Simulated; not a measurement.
# CH4FNSi: single points with varied inputs

Aim: run CH4FNSi under a spread of inputs, and see what each costs and gives.

Computed with an electronic-structure code, Gaussian basis. Level: the settings change from run to run.

## 1. The relaxed structure

The geometry comes from an earlier relaxation with PBE0-D4 in a triple-zeta def2 set; it is a stationary point, not always the lowest conformer.

SMILES `C=N[SiH2]F`, 8 atoms, charge 0, spin multiplicity 1.

Atoms are counted from 1 here; the program's logs count them from 0.

Bond lengths: C1–N2 1.257 Å, C1–H5 1.099 Å, C1–H6 1.096 Å, N2–Si3 1.716 Å, Si3–F4 1.604 Å, Si3–H7 1.478 Å, Si3–H8 1.478 Å. Angles: N2–C1–H5 124.1°, N2–C1–H6 120.2°, H5–C1–H6 115.7°, C1–N2–Si3 129.6°, N2–Si3–F4 113.4°, N2–Si3–H7 107.9°, N2–Si3–H8 107.9°, F4–Si3–H7 107.6°, F4–Si3–H8 107.6°, H7–Si3–H8 112.7°.

## 2. HSE06/def2-SVP

Options: unrestricted orbitals, coordinates scaled by 1.05, D3(BJ) with three-body dispersion.

Contents of in.yaml:

```yaml
crystal:
  periodic: [false, false, false]
  atoms:
    - {symbol: C, position_ang: [-0.645592, 1.457229, -0.118074]}
    - {symbol: N, position_ang: [0.107359, 0.618387, 0.567801]}
    - {symbol: Si, position_ang: [0.566667, -1.082970, 0.192538]}
    - {symbol: F, position_ang: [-0.082149, -1.645885, -1.256149]}
    - {symbol: H, position_ang: [-1.149570, 1.199365, -1.123745]}
    - {symbol: H, position_ang: [-0.835642, 2.521270, 0.277387]}
    - {symbol: H, position_ang: [2.112755, -1.142303, 0.069111]}
    - {symbol: H, position_ang: [0.022980, -1.985154, 1.332542]}
basis:
  gaussian: {orbitals: def2-SVP}
magnetization: {spin_polarized: true, initial_magnetization: 0}
hamiltonian: {xc: {name: HSE06}, dispersion: d3bjatm}
output: {forces: true}
```

Launch:

```sh
$ dft run in.yaml --threads 2 --pin off --events-out ev --progress --plain --max-ram 4352MiB
```

Log (excerpt; [...] marks lines left out):

```text
Functional definition: HSE06
  name "HSE06"
  cite "Heyd, Scuseria & Ernzerhof, J. Chem. Phys. 118, 8207 (2003) doi:10.1063/1.1564060"
  cite "Krukau, Vydrov, Izmaylov & Scuseria, J. Chem. Phys. 125, 224106 (2006) doi:10.1063/1.2404663"
  cite "Heyd & Scuseria, J. Chem. Phys. 120, 7274 (2004) doi:10.1063/1.1668634"
  cite "Ernzerhof & Perdew, J. Chem. Phys. 109, 3313 (1998) doi:10.1063/1.476928"
  cite "Perdew, Burke & Ernzerhof, Phys. Rev. Lett. 77, 3865 (1996) doi:10.1103/PhysRevLett.77.3865"
  parent pbe
[...]
  # The whole range is PBE's own exchange, as in plane waves. The composition of these papers is wPBEh.
[...]
793 factors; integrals over basis functions are off by at most 9.8e-4 eV
77 factors; integrals over basis functions are off by at most 4.8e-7 eV
[...]
mean field -13171.38031176 eV, -484.0392985748 hartree, gradient 2.9e-5 eV, S^2 0.000000; 0 other end points of the search recorded, 0 dependent functions left out
[...]
reference -13171.38034367 eV, -484.0392997475 hartree; 20, 20 occupied and 60, 60 virtual orbitals, 793 factors
Total energy: -13171.46933386 eV, -484.0425700766 hartree
Atom 0 at    -0.645592     1.457229    -0.118074 Å, force     1.324131    -1.691065     1.062107 eV/Å
Atom 1 at     0.107359     0.618387     0.567801 Å, force    -1.702501     1.102775    -2.080495 eV/Å
Atom 2 at     0.566667    -1.082970     0.192538 Å, force    -0.376661     0.305506    -0.419213 eV/Å
Atom 3 at    -0.082149    -1.645885    -1.256149 Å, force     0.603773     0.579241     1.385051 eV/Å
Atom 4 at    -1.149570     1.199365    -1.123745 Å, force     0.608095     0.293819     1.201897 eV/Å
Atom 5 at    -0.835642     2.521270     0.277387 Å, force     0.290342    -1.341272    -0.414488 eV/Å
Atom 6 at     2.112755    -1.142303     0.069111 Å, force    -1.136350     0.067853     0.093713 eV/Å
Atom 7 at     0.022980    -1.985154     1.332542 Å, force     0.389172     0.683143    -0.828572 eV/Å
Dipole moment:    -0.085108     0.219136     0.005395 e Å
```

Wall time 1.9 s (2 threads of Arm Neoverse V2, shared host).

Largest force 2.906 eV/Å, dipole 1.13 D, ⟨S²⟩ 0.000.

## 3. PBEsol/cc-pVDZ

Set apart from the defaults: atoms shaken by 0.15 Å.

Contents of in.yaml:

```yaml
crystal:
  periodic: [false, false, false]
  atoms:
    - {symbol: C, position_ang: [-0.619955, 1.607117, 0.022246]}
    - {symbol: N, position_ang: [0.168504, 0.721934, 0.595249]}
    - {symbol: Si, position_ang: [0.556276, -1.252686, 0.493151]}
    - {symbol: F, position_ang: [0.081033, -1.299663, -1.174319]}
    - {symbol: H, position_ang: [-0.949990, 1.229183, -1.234300]}
    - {symbol: H, position_ang: [-0.584492, 2.480489, 0.218054]}
    - {symbol: H, position_ang: [2.140367, -1.158085, 0.023877]}
    - {symbol: H, position_ang: [0.089549, -1.936505, 1.070172]}
basis:
  gaussian: {orbitals: cc-pVDZ}
hamiltonian: {xc: {name: PBEsol}}
```

Launched as before.

Log:

```text
Functional definition: PBEsol
  name "PBEsol"
  cite "Perdew et al., Phys. Rev. Lett. 100, 136406 (2008) doi:10.1103/PhysRevLett.100.136406"
  cite "Perdew, Burke & Ernzerhof, Phys. Rev. Lett. 77, 3865 (1996) doi:10.1103/PhysRevLett.77.3865"
  parent pbesol
  exchange = pbesol_x
  correlation = pbesol_c
984 factors; their error is unknown
mean field evaluation 1: about -13129.6525 eV, gradient 5.3e1 eV
mean field evaluation 2: about -13070.1298 eV, gradient 1.4e2 eV
mean field evaluation 4: about -13135.2883 eV, gradient 2.1e1 eV
mean field evaluation 8: about -13136.3749 eV, gradient 1.5e-1 eV
mean field evaluation 16: about -13136.3409 eV, gradient 2.9e-4 eV
mean field -13136.34094680 eV, -482.7516256631 hartree, gradient 1.5e-5 eV, S^2 0.000000; 0 other end points of the search recorded, 0 dependent functions left out
reference -13136.34098048 eV, -482.7516269010 hartree; 20, 20 occupied and 60, 60 virtual orbitals, 984 factors
Total energy: -13136.34098048 eV, -482.7516269010 hartree
```

Wall time 0.75 s (2 threads of Arm Neoverse V2, shared host).

## 4. PBE0-DH/STO-3G

Set apart from the defaults: a point charge of 0.50 e beside it.

Contents of in.yaml:

```yaml
crystal:
  periodic: [false, false, false]
  atoms:
    - {symbol: C, position_ang: [-0.614849, 1.387837, -0.112451]}
    - {symbol: N, position_ang: [0.102246, 0.588940, 0.540763]}
    - {symbol: Si, position_ang: [0.539683, -1.031400, 0.183370]}
    - {symbol: F, position_ang: [-0.078237, -1.567510, -1.196332]}
    - {symbol: H, position_ang: [-1.094829, 1.142253, -1.070233]}
    - {symbol: H, position_ang: [-0.795850, 2.401210, 0.264178]}
    - {symbol: H, position_ang: [2.012148, -1.087908, 0.065820]}
    - {symbol: H, position_ang: [0.021886, -1.890623, 1.269088]}
basis:
  gaussian: {orbitals: STO-3G, point_charges: [{charge: 0.50, position_ang: [6.112, 0.749, 0.117]}]}
hamiltonian: {xc: {name: PBE0-DH}}
output: {forces: true}
```

Launched as before.

Log (excerpt; [...] marks lines left out):

```text
Functional definition: PBE0-DH
  name "PBE0-DH"
  cite "Brémond & Adamo, J. Chem. Phys. 135, 024106 (2011) doi:10.1063/1.3604569"
  cite "Perdew, Burke & Ernzerhof, Phys. Rev. Lett. 77, 3865 (1996) doi:10.1103/PhysRevLett.77.3865"
[...]
357 factors; integrals over basis functions are off by at most 2.9e-5 eV
[...]
mean field -13011.82289535 eV, -478.1756716736 hartree, gradient 1.2e-6 eV, S^2 0.000000; 0 other end points of the search recorded, 0 dependent functions left out
8 core orbitals not correlated: weight in the atoms' cores, before any rotation towards them, 1.000 or more for the frozen orbitals, at most 0.000 for the correlated occupied ones
reference -13011.82290449 eV, -478.1756720095 hartree; 12, 12 occupied and 8, 8 virtual orbitals, 357 factors
second order -6.26033224 eV of doubles, -0.00000000 eV of singles
[...]
Total energy: -13012.60544602 eV, -478.2044298803 hartree
Atom 0 at    -0.614849     1.387837    -0.112451 Å, force    -0.736199     0.373596    -0.964780 eV/Å
Atom 1 at     0.102246     0.588940     0.540763 Å, force     1.127753     0.416974     1.929534 eV/Å
Atom 2 at     0.539683    -1.031400     0.183370 Å, force     0.897931    -1.880586     0.646221 eV/Å
Atom 3 at    -0.078237    -1.567510    -1.196332 Å, force    -0.397893    -0.253820    -0.943416 eV/Å
Atom 4 at    -1.094829     1.142253    -1.070233 Å, force    -0.331814     0.196086    -0.386908 eV/Å
Atom 5 at    -0.795850     2.401210     0.264178 Å, force    -0.155803     0.355557    -0.014039 eV/Å
Atom 6 at     2.012148    -1.087908     0.065820 Å, force    -0.886496     0.133373     0.268929 eV/Å
Atom 7 at     0.021886    -1.890623     1.269088 Å, force     0.486991     0.654837    -0.540335 eV/Å
Dipole moment:    -0.055754    -0.062549    -0.080408 e Å
```

Run time: 1.1 s. Hardware: 2 threads of Arm Neoverse V2, shared host.

Largest force 2.273 eV/Å, dipole 0.56 D.

## 5. BLYP/def2-SVP

Set apart from the defaults: multiplicity 3, atoms shaken by 0.08 Å, D3(BJ) with three-body dispersion.

Contents of in.yaml:

```yaml
crystal:
  periodic: [false, false, false]
  atoms:
    - {symbol: C, position_ang: [-0.518416, 1.477380, -0.025823]}
    - {symbol: N, position_ang: [0.098053, 0.625435, 0.583012]}
    - {symbol: Si, position_ang: [0.596648, -1.076120, 0.183462]}
    - {symbol: F, position_ang: [0.011239, -1.566349, -1.234688]}
    - {symbol: H, position_ang: [-1.079675, 1.110124, -1.135318]}
    - {symbol: H, position_ang: [-0.947828, 2.386386, 0.277930]}
    - {symbol: H, position_ang: [1.925922, -1.098329, 0.054016]}
    - {symbol: H, position_ang: [0.089270, -1.944850, 1.349310]}
basis:
  gaussian: {orbitals: def2-SVP}
magnetization: {spin_polarized: true, initial_magnetization: 2}
hamiltonian: {xc: {name: BLYP}, dispersion: d3bjatm}
output: {forces: true}
```

Launched as before.

Log (excerpt; [...] marks lines left out):

```text
Functional definition: BLYP
  name "BLYP"
  cite "Becke, Phys. Rev. A 38, 3098 (1988) doi:10.1103/PhysRevA.38.3098"
  cite "Lee, Yang & Parr, Phys. Rev. B 37, 785 (1988) doi:10.1103/PhysRevB.37.785"
[...]
906 factors; their error is unknown
[...]
mean field -13175.34352418 eV, -484.1849439451 hartree, gradient 1.3e-5 eV, S^2 2.004261; 1 other end points of the search recorded, 0 dependent functions left out
[...]
reference -13175.34383433 eV, -484.1849553429 hartree; 21, 19 occupied and 59, 61 virtual orbitals, 906 factors
Total energy: -13175.64177316 eV, -484.1959043930 hartree
Atom 0 at    -0.518416     1.477380    -0.025823 Å, force    -4.015115     4.314504    -6.990987 eV/Å
Atom 1 at     0.098053     0.625435     0.583012 Å, force     3.925738    -7.786584     2.757011 eV/Å
Atom 2 at     0.596648    -1.076120     0.183462 Å, force    -3.325108     1.231416     2.875357 eV/Å
Atom 3 at     0.011239    -1.566349    -1.234688 Å, force    -0.665413    -0.017668    -0.708869 eV/Å
Atom 4 at    -1.079675     1.110124    -1.135318 Å, force     1.018168     0.684732     2.220978 eV/Å
Atom 5 at    -0.947828     2.386386     0.277930 Å, force    -1.060185     1.651417     0.827272 eV/Å
Atom 6 at     1.925922    -1.098329     0.054016 Å, force     3.888292    -0.219749    -0.356051 eV/Å
Atom 7 at     0.089270    -1.944850     1.349310 Å, force     0.233624     0.141932    -0.624711 eV/Å
Dipole moment:     0.013487    -0.033248     0.068562 e Å
```

Run time: 1.6 s. Hardware: 2 threads of Arm Neoverse V2, shared host.

Largest force 9.146 eV/Å, dipole 0.37 D, ⟨S²⟩ 2.004.

## 6. PBE0-DH/def2-TZVPD

Options: charge -1, multiplicity 2, atoms shaken by 0.03 Å, relativity set to scalar.

Contents of in.yaml:

```yaml
crystal:
  periodic: [false, false, false]
  atoms:
    - {symbol: C, position_ang: [-0.653868, 1.438043, -0.104447]}
    - {symbol: N, position_ang: [0.074904, 0.603199, 0.504710]}
    - {symbol: Si, position_ang: [0.523901, -1.043556, 0.187243]}
    - {symbol: F, position_ang: [-0.058088, -1.578148, -1.164191]}
    - {symbol: H, position_ang: [-1.119936, 1.069098, -1.109766]}
    - {symbol: H, position_ang: [-0.754889, 2.379752, 0.205667]}
    - {symbol: H, position_ang: [2.052446, -1.030293, 0.078301]}
    - {symbol: H, position_ang: [-0.001881, -1.889120, 1.264363]}
basis:
  gaussian: {orbitals: def2-TZVPD}
total_charge: -1
magnetization: {spin_polarized: true, initial_magnetization: 1}
hamiltonian: {xc: {name: PBE0-DH}, pseudopotentials: {relativity: scalar}}
output: {forces: true}
```

Same command.

Log (excerpt; [...] marks lines left out):

```text
Functional definition: PBE0-DH
  name "PBE0-DH"
  cite "Brémond & Adamo, J. Chem. Phys. 135, 024106 (2011) doi:10.1063/1.3604569"
  cite "Perdew, Burke & Ernzerhof, Phys. Rev. Lett. 77, 3865 (1996) doi:10.1103/PhysRevLett.77.3865"
[...]
1292 factors; integrals over basis functions are off by at most 9.2e-4 eV
[...]
mean field -13194.88577506 eV, -484.9031084188 hartree, gradient 8.9e-6 eV, S^2 0.756004; 6 other end points of the search recorded, 0 dependent functions left out
8 core orbitals not correlated: weight in the atoms' cores, before any rotation towards them, 1.000 or more for the frozen orbitals, at most 0.000 for the correlated occupied ones
reference -13194.88580141 eV, -484.9031093871 hartree; 13, 12 occupied and 172, 173 virtual orbitals, 1292 factors
second order -24.72324144 eV of doubles, -0.00000000 eV of singles
[...]
Total energy: -13197.97620659 eV, -485.0166796828 hartree
Relativity: scalar
Atom 0 at    -0.653868     1.438043    -0.104447 Å, force    -2.947226    -1.987668    -5.225043 eV/Å
Atom 1 at     0.074904     0.603199     0.504710 Å, force     3.925409    -5.910177     2.476850 eV/Å
Atom 2 at     0.523901    -1.043556     0.187243 Å, force     0.152450     5.230511     1.745356 eV/Å
Atom 3 at    -0.058088    -1.578148    -1.164191 Å, force    -0.448709    -1.174995    -1.545334 eV/Å
Atom 4 at    -1.119936     1.069098    -1.109766 Å, force     0.293092     1.351426     1.328158 eV/Å
Atom 5 at    -0.754889     2.379752     0.205667 Å, force    -0.602897     3.905862     0.964289 eV/Å
Atom 6 at     2.052446    -1.030293     0.078301 Å, force    -0.518555    -0.677267     0.070545 eV/Å
Atom 7 at    -0.001881    -1.889120     1.264363 Å, force     0.146435    -0.737692     0.185179 eV/Å
Dipole moment:     0.195684    -0.802674    -0.197526 e Å
```

Wall time 34 s (2 threads of Arm Neoverse V2, shared host); peak memory 0.98 GiB.

Largest force 7.515 eV/Å, ⟨S²⟩ 0.756.

(Part 1 of 2 ends here.)
